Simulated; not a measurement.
**H₅NSSi₂Zn: one molecule under many settings**

How do the results and run time of H₅NSSi₂Zn respond when the settings are drawn wide?

Method: the settings change from run to run; program: unnamed code, Gaussian basis.

## (1) The molecule

The structure was relaxed beforehand with PBE0-D4 in a triple-zeta def2 set.

SMILES `N[SiH]1[SiH2][S][Zn]1`, 10 atoms, charge 0, spin multiplicity 1.

Atoms are counted from 1 here; the program's logs count them from 0.

Bond lengths: N1–Si2 1.711 Å, N1–H6 1.006 Å, N1–H7 1.006 Å, Si2–Si3 2.413 Å, Si2–Zn5 2.385 Å, Si2–H8 1.490 Å, Si3–S4 2.125 Å, Si3–H9 1.490 Å, Si3–H10 1.489 Å, S4–Zn5 2.262 Å. Angles: Si2–N1–H6 121.4°, Si2–N1–H7 122.7°, H6–N1–H7 112.4°, N1–Si2–Si3 117.8°, N1–Si2–Zn5 129.8°, N1–Si2–H8 105.7°, Si3–Si2–Zn5 73.0°, Si3–Si2–H8 113.2°, Zn5–Si2–H8 114.2°, Si2–Si3–S4 104.3°, Si2–Si3–H9 108.9°, Si2–Si3–H10 111.1°, S4–Si3–H9 112.5°, S4–Si3–H10 111.3°, H9–Si3–H10 108.6°, Si3–S4–Zn5 81.1°, Si2–Zn5–S4 101.1°.

Coordinates:

```
N    -1.8322   -0.3619    0.8165
Si   -0.7373    0.4120   -0.2458
Si    1.6206    0.0230    0.0906
S     2.3616   -0.4243   -1.8501
Zn    0.1529   -0.3330   -2.3296
H    -2.7018    0.0700    1.0793
H    -1.8408   -1.3576    0.9562
H    -1.1031    1.8560   -0.2197
H     1.7927   -1.1112    1.0422
H     2.2872    1.2269    0.6603
```

## (2) PBE/def2-mTZVP

Set apart from the defaults: charge +1, multiplicity 2, atoms shaken by 0.15 Å, D4 dispersion, high accuracy.

in.yaml reads:

```yaml
crystal:
  periodic: [false, false, false]
  atoms:
    - {symbol: N, position_ang: [-2.014553, -0.300975, 0.886476]}
    - {symbol: Si, position_ang: [-0.699905, 0.140063, -0.279064]}
    - {symbol: Si, position_ang: [1.901297, 0.276477, 0.046015]}
    - {symbol: S, position_ang: [2.609695, -0.523584, -1.898642]}
    - {symbol: Zn, position_ang: [-0.042611, -0.387554, -2.454467]}
    - {symbol: H, position_ang: [-2.711721, 0.020022, 1.189073]}
    - {symbol: H, position_ang: [-1.774709, -1.243560, 1.032295]}
    - {symbol: H, position_ang: [-0.746192, 1.911710, -0.070208]}
    - {symbol: H, position_ang: [1.668989, -1.072285, 1.294059]}
    - {symbol: H, position_ang: [2.186035, 1.361315, 0.662003]}
basis:
  gaussian: {orbitals: def2-mTZVP}
total_charge: 1
magnetization: {spin_polarized: true, initial_magnetization: 1}
hamiltonian: {xc: {name: PBE}, dispersion: d4}
accuracy: high
```

Launch:

```sh
$ dft run in.yaml --threads 4 --pin off --events-out ev --progress --plain --max-ram 10444MiB
```

Output:

```text
Functional definition: PBE
  name "PBE"
  cite "Perdew, Burke & Ernzerhof, Phys. Rev. Lett. 77, 3865 (1996) doi:10.1103/PhysRevLett.77.3865"
  parent pbe
  parameter kappa = 0.804
  parameter beta = 0.06672455060314922
  exchange = pbe_x(kappa = kappa, mu = beta*pi^2/3)
  correlation = pbe_c(beta = beta)
2682 factors; integrals over basis functions are off by at most 5.7e-8 eV
mean field evaluation 1: about -76520.4962 eV, gradient 8.9e1 eV
mean field evaluation 2: about -76276.1268 eV, gradient 2.1e2 eV
mean field evaluation 4: about -76516.6967 eV, gradient 5.8e1 eV
mean field evaluation 8: about -76549.8276 eV, gradient 5.0e0 eV
mean field evaluation 16: about -76550.0521 eV, gradient 2.9e-2 eV
mean field evaluation 32: about -76550.0521 eV, gradient 1.0e-6 eV
mean field evaluation 64: about -76547.9323 eV, gradient 3.0e0 eV
mean field -76550.05211101 eV, -2813.1625275906 hartree, gradient 4.6e-8 eV, S^2 0.753631; 8 other end points of the search recorded, 0 dependent functions left out
reference -76550.05211552 eV, -2813.1625277564 hartree; 43, 42 occupied and 90, 91 virtual orbitals, 2682 factors
Total energy: -76550.39244081 eV, -2813.1750344801 hartree
```

It took 13 s on 4 threads of Arm Neoverse V2, shared host.

⟨S²⟩ 0.754.

## (3) PBE/cc-pVTZ

Options: charge +1, multiplicity 2, atoms shaken by 0.15 Å, a grid of angular degree 11, D3(BJ) with three-body dispersion.

in.yaml reads:

```yaml
crystal:
  periodic: [false, false, false]
  atoms:
    - {symbol: N, position_ang: [-2.244109, -0.540405, 0.625072]}
    - {symbol: Si, position_ang: [-0.947570, 0.415298, -0.395422]}
    - {symbol: Si, position_ang: [1.784819, 0.099914, 0.132334]}
    - {symbol: S, position_ang: [2.187457, -0.146742, -1.773987]}
    - {symbol: Zn, position_ang: [0.238840, -0.202267, -2.576721]}
    - {symbol: H, position_ang: [-2.717966, 0.063929, 1.221960]}
    - {symbol: H, position_ang: [-1.953523, -1.283462, 0.711115]}
    - {symbol: H, position_ang: [-1.115977, 1.704119, -0.327588]}
    - {symbol: H, position_ang: [1.926453, -1.153723, 0.764418]}
    - {symbol: H, position_ang: [2.396834, 1.261836, 0.907621]}
basis:
  gaussian: {orbitals: cc-pVTZ, final_grid: {core_spheres: 5, valence_spheres: 4, degree: 11}}
total_charge: 1
magnetization: {spin_polarized: true, initial_magnetization: 1}
hamiltonian: {xc: {name: PBE}, dispersion: d3bjatm}
output: {forces: true}
```

Launched as before.

Output:

```text
Functional definition: PBE
  name "PBE"
  cite "Perdew, Burke & Ernzerhof, Phys. Rev. Lett. 77, 3865 (1996) doi:10.1103/PhysRevLett.77.3865"
  parent pbe
  parameter kappa = 0.804
  parameter beta = 0.06672455060314922
  exchange = pbe_x(kappa = kappa, mu = beta*pi^2/3)
  correlation = pbe_c(beta = beta)
1803 factors; their error is unknown
mean field evaluation 1: about -76523.7922 eV, gradient 9.1e1 eV
mean field evaluation 2: about -76280.7445 eV, gradient 2.2e2 eV
mean field evaluation 4: about -76486.8917 eV, gradient 8.5e1 eV
mean field evaluation 8: about -76553.4541 eV, gradient 2.1e0 eV
mean field evaluation 16: about -76553.3768 eV, gradient 3.5e-2 eV
mean field evaluation 32: about -76553.3768 eV, gradient 4.3e-5 eV
mean field -76553.37681175 eV, -2813.2847080895 hartree, gradient 4.3e-5 eV, S^2 0.755146; 5 other end points of the search recorded, 0 dependent functions left out
the calculation of the forces begins
reference -76553.37685780 eV, -2813.2847097816 hartree; 43, 42 occupied and 227, 228 virtual orbitals, 1803 factors
Total energy: -76553.70117974 eV, -2813.2966283932 hartree
Atom 0 at    -2.244109    -0.540405     0.625072 Å, force    -2.591442    19.077518    -6.163854 eV/Å
Atom 1 at    -0.947570     0.415298    -0.395422 Å, force    -1.012709    -6.353103     0.400613 eV/Å
Atom 2 at     1.784819     0.099914     0.132334 Å, force    -0.857225     1.392615     1.866242 eV/Å
Atom 3 at     2.187457    -0.146742    -1.773987 Å, force     3.068423    -0.086552    -2.966731 eV/Å
Atom 4 at     0.238840    -0.202267    -2.576721 Å, force    -1.748533     0.047975     0.653348 eV/Å
Atom 5 at    -2.717966     0.063929     1.221960 Å, force    -1.239902     0.323474     1.861721 eV/Å
Atom 6 at    -1.953523    -1.283462     0.711115 Å, force     5.895065   -18.011613     3.022368 eV/Å
Atom 7 at    -1.115977     1.704119    -0.327588 Å, force    -1.040753     5.149003     0.509964 eV/Å
Atom 8 at     1.926453    -1.153723     0.764418 Å, force    -0.094174    -1.323358     1.151810 eV/Å
Atom 9 at     2.396834     1.261836     0.907621 Å, force    -0.378750    -0.215958    -0.335480 eV/Å
Dipole moment:    -0.635843     0.033184     0.359406 e Å
```

It took 9 s on 4 threads of Arm Neoverse V2, shared host.

Largest force 20.215 eV/Å, ⟨S²⟩ 0.755.

## (4) HSE06/aug-cc-pVDZ

This run has charge -1, multiplicity 2, atoms shaken by 0.08 Å, D4 dispersion.

in.yaml reads:

```yaml
crystal:
  periodic: [false, false, false]
  atoms:
    - {symbol: N, position_ang: [-1.728800, -0.524960, 0.820624]}
    - {symbol: Si, position_ang: [-0.770823, 0.449083, -0.287505]}
    - {symbol: Si, position_ang: [1.728000, -0.063002, 0.132144]}
    - {symbol: S, position_ang: [2.312337, -0.392999, -1.806777]}
    - {symbol: Zn, position_ang: [0.105724, -0.484067, -2.451142]}
    - {symbol: H, position_ang: [-2.538368, 0.049943, 1.192634]}
    - {symbol: H, position_ang: [-1.989456, -1.392912, 0.962161]}
    - {symbol: H, position_ang: [-1.024665, 1.755454, -0.234769]}
    - {symbol: H, position_ang: [1.977931, -1.127977, 0.865805]}
    - {symbol: H, position_ang: [2.146932, 1.141774, 0.689696]}
basis:
  gaussian: {orbitals: aug-cc-pVDZ}
total_charge: -1
magnetization: {spin_polarized: true, initial_magnetization: 1}
hamiltonian: {xc: {name: HSE06}, dispersion: d4}
```

The command is unchanged.

Output:

```text
Functional definition: HSE06
  name "HSE06"
  cite "Heyd, Scuseria & Ernzerhof, J. Chem. Phys. 118, 8207 (2003) doi:10.1063/1.1564060"
  cite "Krukau, Vydrov, Izmaylov & Scuseria, J. Chem. Phys. 125, 224106 (2006) doi:10.1063/1.2404663"
  cite "Heyd & Scuseria, J. Chem. Phys. 120, 7274 (2004) doi:10.1063/1.1668634"
  cite "Ernzerhof & Perdew, J. Chem. Phys. 109, 3313 (1998) doi:10.1063/1.476928"
  cite "Perdew, Burke & Ernzerhof, Phys. Rev. Lett. 77, 3865 (1996) doi:10.1103/PhysRevLett.77.3865"
  parent pbe
  parameter a = 0.25
  parameter omega = 0.11/bohr
  # The whole range is PBE's own exchange, as in plane waves. The composition of these papers is wPBEh.
  exchange = pbe_x - a*pbe_x_sr(omega) + a*exact_x_sr(omega)
  correlation = pbe_c
2105 factors; integrals over basis functions are off by at most 7.2e-4 eV
215 factors; integrals over basis functions are off by at most 5.4e-6 eV
mean field evaluation 1: about -76559.5295 eV, gradient 3.8e1 eV
mean field evaluation 2: about -76539.7337 eV, gradient 7.5e1 eV
mean field evaluation 4: about -76564.4721 eV, gradient 5.8e0 eV
mean field evaluation 8: about -76564.7542 eV, gradient 1.7e-1 eV
mean field evaluation 16: about -76564.7543 eV, gradient 8.3e-4 eV
mean field evaluation 32: about -76563.6046 eV, gradient 2.2e0 eV
mean field -76564.75431622 eV, -2813.7028236665 hartree, gradient 2.3e-5 eV, S^2 0.754888; 3 other end points of the search recorded, 0 dependent functions left out
reference -76564.75441424 eV, -2813.7028272687 hartree; 44, 43 occupied and 164, 165 virtual orbitals, 2105 factors
Total energy: -76565.05285214 eV, -2813.7137946593 hartree
```

It took 20 s on 4 threads of Arm Neoverse V2, shared host; peak memory 1.5 GiB.

⟨S²⟩ 0.755.

## (5) B3LYP5/cc-pVTZ

Set apart from the defaults: charge -1, multiplicity 2, restricted open-shell orbitals, atoms shaken by 0.15 Å, finite nuclei, high accuracy.

in.yaml reads:

```yaml
crystal:
  periodic: [false, false, false]
  atoms:
    - {symbol: N, position_ang: [-2.025342, -0.375752, 0.730664]}
    - {symbol: Si, position_ang: [-0.997453, 0.521253, -0.171246]}
    - {symbol: Si, position_ang: [1.496691, 0.254166, 0.111625]}
    - {symbol: S, position_ang: [2.559303, -0.329435, -2.057412]}
    - {symbol: Zn, position_ang: [0.212101, -0.497098, -2.263843]}
    - {symbol: H, position_ang: [-3.036004, 0.340113, 1.223534]}
    - {symbol: H, position_ang: [-1.797672, -1.455875, 0.967368]}
    - {symbol: H, position_ang: [-1.090399, 1.846848, -0.297762]}
    - {symbol: H, position_ang: [1.742132, -1.060195, 1.101711]}
    - {symbol: H, position_ang: [2.427783, 1.414447, 0.739661]}
basis:
  gaussian: {orbitals: cc-pVTZ, nuclear_model: gaussian}
total_charge: -1
magnetization: {spin_polarized: false, initial_magnetization: 1}
hamiltonian: {xc: {name: B3LYP5}}
accuracy: high
output: {forces: true}
```

Same command.

Output:

```text
Functional definition: B3LYP5
  name "B3LYP5"
  cite "Stephens, Devlin, Chabalowski & Frisch, J. Phys. Chem. 98, 11623 (1994) doi:10.1021/j100096a001"
  cite "Becke, Phys. Rev. A 38, 3098 (1988) doi:10.1103/PhysRevA.38.3098"
  cite "Lee, Yang & Parr, Phys. Rev. B 37, 785 (1988) doi:10.1103/PhysRevB.37.785"
  cite "Vosko, Wilk & Nusair, Can. J. Phys. 58, 1200 (1980) doi:10.1139/p80-159"
  parameter a0 = 0.2
  parameter ax = 0.72
  parameter ac = 0.81
  exchange = (1 - a0 - ax)*slater_x + ax*b88_x + a0*exact_x
  correlation = (1 - ac)*vwn5_c + ac*lyp_c
4715 factors; integrals over basis functions are off by at most 1.9e-8 eV
mean field evaluation 1: about -76572.1640 eV, gradient 5.4e1 eV
mean field evaluation 2: about -76572.2952 eV, gradient 5.4e1 eV
mean field evaluation 4: about -76575.8157 eV, gradient 1.8e1 eV
mean field evaluation 8: about -76577.5550 eV, gradient 1.1e0 eV
mean field evaluation 16: about -76577.5713 eV, gradient 7.2e-2 eV
mean field evaluation 32: about -76577.5714 eV, gradient 1.0e-5 eV
mean field evaluation 64: about -76577.4165 eV, gradient 2.0e0 eV
mean field -76577.57135465 eV, -2814.1738411411 hartree, gradient 9.3e-8 eV, S^2 0.750000; 7 other end points of the search recorded, 0 dependent functions left out
the calculation of the forces begins
reference -76577.57140256 eV, -2814.1738429017 hartree; 44, 43 occupied and 226, 227 virtual orbitals, 4715 factors
Total energy: -76577.57140256 eV, -2814.1738429017 hartree
Atom 0 at    -2.025342    -0.375752     0.730664 Å, force    -3.703466    -1.480921     3.094778 eV/Å
Atom 1 at    -0.997453     0.521253    -0.171246 Å, force     3.992891    -3.799630    -2.549863 eV/Å
Atom 2 at     1.496691     0.254166     0.111625 Å, force     1.577852    -0.522536     0.417436 eV/Å
Atom 3 at     2.559303    -0.329435    -2.057412 Å, force    -1.356857     0.480654     2.120630 eV/Å
Atom 4 at     0.212101    -0.497098    -2.263843 Å, force    -0.385766     0.162345    -0.622812 eV/Å
Atom 5 at    -3.036004     0.340113     1.223534 Å, force     2.583110    -2.527049    -0.705674 eV/Å
Atom 6 at    -1.797672    -1.455875     0.967368 Å, force    -1.078607     3.445377    -0.362049 eV/Å
Atom 7 at    -1.090399     1.846848    -0.297762 Å, force    -0.846635     3.774864     0.043147 eV/Å
Atom 8 at     1.742132    -1.060195     1.101711 Å, force    -0.206747     1.407379    -1.036293 eV/Å
Atom 9 at     2.427783     1.414447     0.739661 Å, force    -0.575776    -0.940483    -0.399298 eV/Å
Dipole moment:    -0.573813     0.001294     0.323290 e Å
```

Run time: 96 s. Hardware: 4 threads of Arm Neoverse V2, shared host; peak memory 2.8 GiB.

Largest force 6.073 eV/Å.

## (6) PBE-QIDH/def2-TZVP

Set apart from the defaults: atoms shaken by 0.08 Å, high accuracy.

in.yaml reads:

```yaml
crystal:
  periodic: [false, false, false]
  atoms:
    - {symbol: N, position_ang: [-1.826020, -0.342955, 0.753958]}
    - {symbol: Si, position_ang: [-0.845360, 0.468996, -0.203149]}
    - {symbol: Si, position_ang: [1.689543, 0.071729, 0.003430]}
    - {symbol: S, position_ang: [2.295468, -0.350459, -1.736847]}
    - {symbol: Zn, position_ang: [0.092356, -0.436101, -2.216796]}
    - {symbol: H, position_ang: [-2.685513, 0.050451, 0.922649]}
    - {symbol: H, position_ang: [-1.842575, -1.425478, 0.939260]}
    - {symbol: H, position_ang: [-1.093783, 1.767507, -0.126768]}
    - {symbol: H, position_ang: [1.830111, -1.111388, 1.032276]}
    - {symbol: H, position_ang: [2.256087, 1.242627, 0.672968]}
basis:
  gaussian: {orbitals: def2-TZVP}
hamiltonian: {xc: {name: PBE-QIDH}}
accuracy: high
```

Launched as before.

Output:

```text
Functional definition: PBE-QIDH
  name "PBE-QIDH"
  cite "Brémond, Sancho-García, Pérez-Jiménez & Adamo, J. Chem. Phys. 141, 031101 (2014) doi:10.1063/1.4890314"
  cite "Perdew, Burke & Ernzerhof, Phys. Rev. Lett. 77, 3865 (1996) doi:10.1103/PhysRevLett.77.3865"
  parameter a = 3^(-1/3)
  parameter c = 1/3
  exchange = (1 - a)*pbe_x + a*exact_x
  correlation = (1 - c)*pbe_c + c*(mp2_os + mp2_ss)
3985 factors; integrals over basis functions are off by at most 2.6e-8 eV
mean field evaluation 1: about -76534.3819 eV, gradient 4.7e1 eV
mean field evaluation 2: about -76534.6804 eV, gradient 4.7e1 eV
mean field evaluation 4: about -76539.2404 eV, gradient 8.0e0 eV
mean field evaluation 8: about -76539.3097 eV, gradient 6.5e-1 eV
mean field evaluation 16: about -76539.3110 eV, gradient 8.1e-4 eV
mean field -76539.31099982 eV, -2812.7677990352 hartree, gradient 2.0e-8 eV, S^2 0.000000; 0 other end points of the search recorded, 0 dependent functions left out
21 core orbitals not correlated, not the lowest: weight in the atoms' cores, before any rotation towards them, 1.000 or more for the frozen orbitals, at most 0.000 for the correlated occupied ones
reference -76539.31100115 eV, -2812.7677990837 hartree; 22, 22 occupied and 177, 177 virtual orbitals, 3985 factors
second order -39.03480437 eV of doubles, -0.00000000 eV of singles
Total energy: -76552.32260260 eV, -2813.2459666176 hartree
```

Wall time 21 s (4 threads of Arm Neoverse V2, shared host); peak memory 1.5 GiB.

## (7) PBE0-DH/def2-SVPD

This run has charge -1, multiplicity 2.

in.yaml reads:

```yaml
crystal:
  periodic: [false, false, false]
  atoms:
    - {symbol: N, position_ang: [-1.832212, -0.361865, 0.816547]}
    - {symbol: Si, position_ang: [-0.737271, 0.412044, -0.245807]}
    - {symbol: Si, position_ang: [1.620647, 0.023027, 0.090604]}
    - {symbol: S, position_ang: [2.361635, -0.424296, -1.850096]}
    - {symbol: Zn, position_ang: [0.152921, -0.333009, -2.329589]}
    - {symbol: H, position_ang: [-2.701769, 0.069962, 1.079348]}
    - {symbol: H, position_ang: [-1.840756, -1.357629, 0.956222]}
    - {symbol: H, position_ang: [-1.103068, 1.856025, -0.219681]}
    - {symbol: H, position_ang: [1.792697, -1.111155, 1.042169]}
    - {symbol: H, position_ang: [2.287176, 1.226915, 0.660293]}
basis:
  gaussian: {orbitals: def2-SVPD}
total_charge: -1
magnetization: {spin_polarized: true, initial_magnetization: 1}
hamiltonian: {xc: {name: PBE0-DH}}
```

Same command.

Output:

```text
Functional definition: PBE0-DH
  name "PBE0-DH"
  cite "Brémond & Adamo, J. Chem. Phys. 135, 024106 (2011) doi:10.1063/1.3604569"
  cite "Perdew, Burke & Ernzerhof, Phys. Rev. Lett. 77, 3865 (1996) doi:10.1103/PhysRevLett.77.3865"
  parameter a = 1/2
  parameter c = 1/8
  exchange = (1 - a)*pbe_x + a*exact_x
  correlation = (1 - c)*pbe_c + c*(mp2_os + mp2_ss)
1609 factors; integrals over basis functions are off by at most 1.1e-3 eV
mean field evaluation 1: about -76538.7891 eV, gradient 2.2e1 eV
mean field evaluation 2: about -76538.9389 eV, gradient 2.2e1 eV
mean field evaluation 4: about -76541.2253 eV, gradient 2.0e0 eV
mean field evaluation 8: about -76541.2703 eV, gradient 3.7e-1 eV
mean field evaluation 16: about -76541.2753 eV, gradient 1.7e-2 eV
mean field evaluation 32: about -76541.2753 eV, gradient 9.7e-6 eV
mean field -76541.27534145 eV, -2812.8399872583 hartree, gradient 9.9e-6 eV, S^2 0.753907; 2 other end points of the search recorded, 0 dependent functions left out
21 core orbitals not correlated, not the lowest: weight in the atoms' cores, before any rotation towards them, 1.000 or more for the frozen orbitals, at most 0.000 for the correlated occupied ones
reference -76541.27536900 eV, -2812.8399882708 hartree; 23, 22 occupied and 125, 126 virtual orbitals, 1609 factors
second order -30.60405026 eV of doubles, -0.00000000 eV of singles
Total energy: -76545.10087528 eV, -2812.9805730337 hartree
```

Wall time 13 s (4 threads of Arm Neoverse V2, shared host); peak memory 0.76 GiB.

⟨S²⟩ 0.754.

## (8) B97/aug-cc-pVDZ

Options: density fitting with def2-universal-jkfit, finite nuclei, high accuracy.

in.yaml: that of step 7 with these lines changed.

```diff
@@ -14,5 +14,5 @@
 basis:
-  gaussian: {orbitals: def2-SVPD}
-total_charge: -1
-magnetization: {spin_polarized: true, initial_magnetization: 1}
-hamiltonian: {xc: {name: PBE0-DH}}
+  gaussian: {orbitals: aug-cc-pVDZ, fitting: {mean_field: def2-universal-jkfit}, nuclear_model: gaussian}
+hamiltonian: {xc: {name: B97}}
+accuracy: high
+output: {forces: true}
```

Launched as before.

Output:

```text
Functional definition: B97
  name "B97"
  cite "Becke, J. Chem. Phys. 107, 8554 (1997) doi:10.1063/1.475007"
  parameter cx = 0.1943
  parameter cx0 = 0.8094
  parameter cx1 = 0.5073
  parameter cx2 = 0.7481
  parameter css0 = 0.1737
  parameter css1 = 2.3487
  parameter css2 = -2.4868
  parameter cos0 = 0.9454
  parameter cos1 = 0.7471
  parameter cos2 = -4.5961
  exchange = spin_sum(e_x_unif_s*poly(b97_u_x, cx0, cx1, cx2)) + cx*exact_x
  correlation = spin_sum(e_c_pw_same_spin*poly(b97_u_same, css0, css1, css2))
      + integral(e_c_pw_opposite_spin*poly(b97_u_opposite, cos0, cos1, cos2))
815 factors; integrals over basis functions are off by at most 3.2e-1 eV
mean field evaluation 1: about -76567.0431 eV, gradient 7.4e1 eV
mean field evaluation 2: about -76506.6522 eV, gradient 1.5e2 eV
mean field evaluation 4: about -76577.7863 eV, gradient 1.4e1 eV
mean field evaluation 8: about -76578.4151 eV, gradient 1.9e-1 eV
mean field evaluation 16: about -76578.4156 eV, gradient 6.9e-5 eV
mean field -76578.41558032 eV, -2814.2048658623 hartree, gradient 5.1e-8 eV, S^2 0.000000; 0 other end points of the search recorded, 0 dependent functions left out
the calculation of the forces begins
reference -76578.41558664 eV, -2814.2048660945 hartree; 43, 43 occupied and 165, 165 virtual orbitals, 815 factors
Total energy: -76578.41558664 eV, -2814.2048660945 hartree
Atom 0 at    -1.832212    -0.361865     0.816547 Å, force    -0.400189    -0.285833     0.532781 eV/Å
Atom 1 at    -0.737271     0.412044    -0.245807 Å, force     0.404452     0.383425    -0.539959 eV/Å
Atom 2 at     1.620647     0.023027     0.090604 Å, force    -0.025509     0.108287     0.545702 eV/Å
Atom 3 at     2.361635    -0.424296    -1.850096 Å, force     0.446431    -0.150868    -0.554666 eV/Å
Atom 4 at     0.152921    -0.333009    -2.329589 Å, force    -0.190633    -0.062627    -0.327786 eV/Å
Atom 5 at    -2.701769     0.069962     1.079348 Å, force    -0.260324     0.095266     0.086100 eV/Å
Atom 6 at    -1.840756    -1.357629     0.956222 Å, force    -0.027366    -0.275154     0.054175 eV/Å
Atom 7 at    -1.103068     1.856025    -0.219681 Å, force    -0.051145     0.181289     0.014763 eV/Å
Atom 8 at     1.792697    -1.111155     1.042169 Å, force     0.020625    -0.151055     0.119722 eV/Å
Atom 9 at     2.287176     1.226915     0.660293 Å, force     0.083657     0.157269     0.069169 eV/Å
Dipole moment:    -0.817759    -0.117982     0.077535 e Å
```

Wall time 31 s (4 threads of Arm Neoverse V2, shared host); peak memory 0.9 GiB.

Largest force 0.776 eV/Å, dipole 3.99 D.

## (9) The runs in one table

| level | charge | multiplicity | geometry | functions | energy (eV) | time |
| --- | --- | --- | --- | --- | --- | --- |
| PBE/def2-mTZVP | 1 | 2 | shaken | 133 | -76550.392 | 13 s |
| PBE/cc-pVTZ | 1 | 2 | shaken | 270 | -76553.701 | 9 s |
| HSE06/aug-cc-pVDZ | -1 | 2 | shaken | 208 | -76565.053 | 20 s |
| B3LYP5/cc-pVTZ | -1 | 2 | shaken | 270 | -76577.571 | 96 s |
| PBE-QIDH/def2-TZVP | 0 | 1 | shaken | 220 | -76552.323 | 21 s |
| PBE0-DH/def2-SVPD | -1 | 2 | relaxed | 169 | -76545.101 | 13 s |
| B97/aug-cc-pVDZ | 0 | 1 | relaxed | 208 | -76578.416 | 31 s |

## (10) Summary of results

| quantity | value |
| --- | --- |
| runs | 7 |
| quickest | PBE/cc-pVTZ, 9 s |
| slowest | B3LYP5/cc-pVTZ, 96 s |

In words: The runs differ in state or geometry as well as level, so their energies can't be set against each other. B3LYP5/cc-pVTZ took 11 times as long as PBE/cc-pVTZ. The jobs differ in tasks and options as well as level. At the PBE0-D4/def2-TZVP geometry and in the same state, runs without warnings or point charges leave forces up to 0.78 eV/Å (B97/aug-cc-pVDZ).
